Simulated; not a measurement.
# Na4NO (P4/mmm): test of the smearing width, by script

How much does the smearing width move the energy of Na4NO (P4/mmm)? A script is to give a test of the smearing width; the system is Na4NO (P4/mmm).

Program: the Python package of the program. Level of theory: DFT PBE, plane waves, PAW. These are calculated values, not measurements.

## Step 1: The structure

Symmetry: P4/mmm, No. 123, tetragonal system. Conventional cell: a = 4.015 Å, b = 4.015 Å, c = 5.875 Å, α = 90.00°, β = 90.00°, γ = 90.00°. Around Na (site symmetry 2mm) lie 2 O at 2.45 Å and 2 N at 2.53 Å and 5 Na at 2.80 to 2.84 Å. Around N (site symmetry 4/mmm) lie 8 Na at 2.53 Å. O (site symmetry 4/mmm) is surrounded by 8 Na at 2.45 Å.

No structure file is read: the coordinates are typed or built in the script.

## Step 2: The code

The input, smear_na4no.py:

```python
"""How the energy of Na4NO depends on the smearing."""

import csv

import dft as az
from ase import Atoms

atoms = Atoms(
    ["Na", "Na", "Na", "Na", "N", "O"],
    scaled_positions=[
        [0.0, 0.5, 0.26192],
        [0.5, 0.0, 0.73808],
        [0.0, 0.5, 0.73808],
        [0.5, 0.0, 0.26192],
        [0.0, 0.0, 0.0],
        [0.5, 0.5, 0.5],
    ],
    cell=[
        [4.01466, 0.0, 0.0],
        [0.0, 4.01466, 0.0],
        [0.0, 0.0, 5.87486],
    ],
    pbc=True,
)
na4no = az.Crystal.from_ase(atoms)

model = (
    na4no.calculation()
    .basis(550)
    .kpoints(density=3.4)
    .forces()
    .stress()
)

rows = []
for value in [0.3, 0.2, 0.1, 0.05]:
    rep = model.occupations("methfessel_paxton", width=value).run(threads=1, pin="off").report
    rows.append((value, rep["free_energy_ev"] / len(rep["lattice"]["sites"]), rep["n_iterations"], sum(rep["stress_gpa"][i][i] for i in range(3)) / 3, max(abs(f) for row in rep["forces_ev_ang"] for f in row), rep["n_kpoints"]))

with open("smear.csv", "w", newline="") as handle:
    writer = csv.writer(handle)
    writer.writerow(["width (eV)", "F/atom (eV)", "iterations", "P (GPa)", "max component (eV/A)", "k-points"])
    writer.writerows([round(v, 5) if isinstance(v, float) else v for v in row] for row in rows)

# differences from the last row
for row in rows[:-1]:
    shift = 1000 * (row[1] - rows[-1][1])
    print(f"{row[0]}: {shift:+.2f} meV/atom" + ("  (within 2 meV)" if abs(shift) < 2 else ""))
```

## Step 3: The input behind the calls

The package turns the script's settings into the engine's input (first run):

```yaml
crystal:
  lattice:
    - [4.01466, 0.0, 0.0]
    - [0.0, 4.01466, 0.0]
    - [0.0, 0.0, 5.87486]
  atoms:
    - { symbol: Na, position: [0.0, 0.5, 0.26192] }
    - { symbol: Na, position: [0.5, 0.0, 0.73808] }
    - { symbol: Na, position: [0.0, 0.5, 0.73808] }
    - { symbol: Na, position: [0.5, 0.0, 0.26192] }
    - { symbol: "N", position: [0.0, 0.0, 0.0] }
    - { symbol: O, position: [0.5, 0.5, 0.5] }
basis:
  ecutwfc: 550.0
kpoints:
  mp_grid:
    kspacing: 0.29411764705882354
scf:
  occupations:
    method: methfessel_paxton
    width: 0.3
output:
  forces: true
  stress: true
```

## Step 4: Running it

Command:

```bash
python smear_na4no.py
```

What it wrote:

```text
0.3: -2.56 meV/atom
0.2: -0.98 meV/atom  (within 2 meV)
0.1: -0.18 meV/atom  (within 2 meV)
```

Run time: 65 s. Hardware: 1 thread of AMD EPYC 7R43 (Zen 3), shared host; peak memory 0.49 GiB.

smear.csv, as written:

```csv
width (eV),F/atom (eV),iterations,P (GPa),max component (eV/A),k-points
0.3,-1149.41014,9,-0.38507,0.0798,30
0.2,-1149.40856,10,-0.39447,0.06571,30
0.1,-1149.40777,12,-0.4045,0.05335,30
0.05,-1149.40759,11,-0.41052,0.05192,30
```

## Step 5: What changed from run to run

The engine's inputs for the other runs:

Run 2, against run 1:

```diff
@@ -21 +21 @@
-    width: 0.3
+    width: 0.2
```

Run 3, against run 1:

```diff
@@ -21 +21 @@
-    width: 0.3
+    width: 0.1
```

Run 4, against run 1:

```diff
@@ -21 +21 @@
-    width: 0.3
+    width: 0.05
```

## Step 6: The engine's runs

The 4 runs, in the order started:

```csv
run,width (eV),energy from run 4 (meV/atom),the same at zero width (meV/atom),pressure (GPa),SCF cycles,CPU time (s)
1,0.3,-2.56,-1.27,-0.39,9,14
2,0.2,-0.98,-0.36,-0.39,10,16
3,0.1,-0.18,-0.09,-0.40,12,19
4,0.05,0.00,0.00,-0.41,11,15
```

Energies are free energies F = E - TS of the smeared occupations. 

## Step 7: Results

| quantity | value |
| --- | --- |
| runs compared | 4 |
| last run but one, from the last | -0.18 meV/atom |
| within 5 meV/atom of the last run from | 0.3 |

What this shows: Going from 0.05 to 0.3 eV changes F by -2.6 meV an atom. This scheme is built to cancel the term in the square of the width, so the shifts stay small and are partly the mesh's error. The pressure moves from -0.41 to -0.39 GPa. Notes:
- The cell holds an odd number of electrons and is run without spin, so a magnetic state may lie lower.
- For a metal this k-point mesh is coarse: on a finer one energies can move by several to tens of meV an atom and pressures by half a GPa or more, differences at one mesh by less.
- The narrowest width needs the finest mesh, so the last row is no converged reference.
- Pressure is positive in compression.
- No functional is typed, so the default, PBE, holds.
- The structure comes from a database of computed cells and needn't be a stable or known phase.
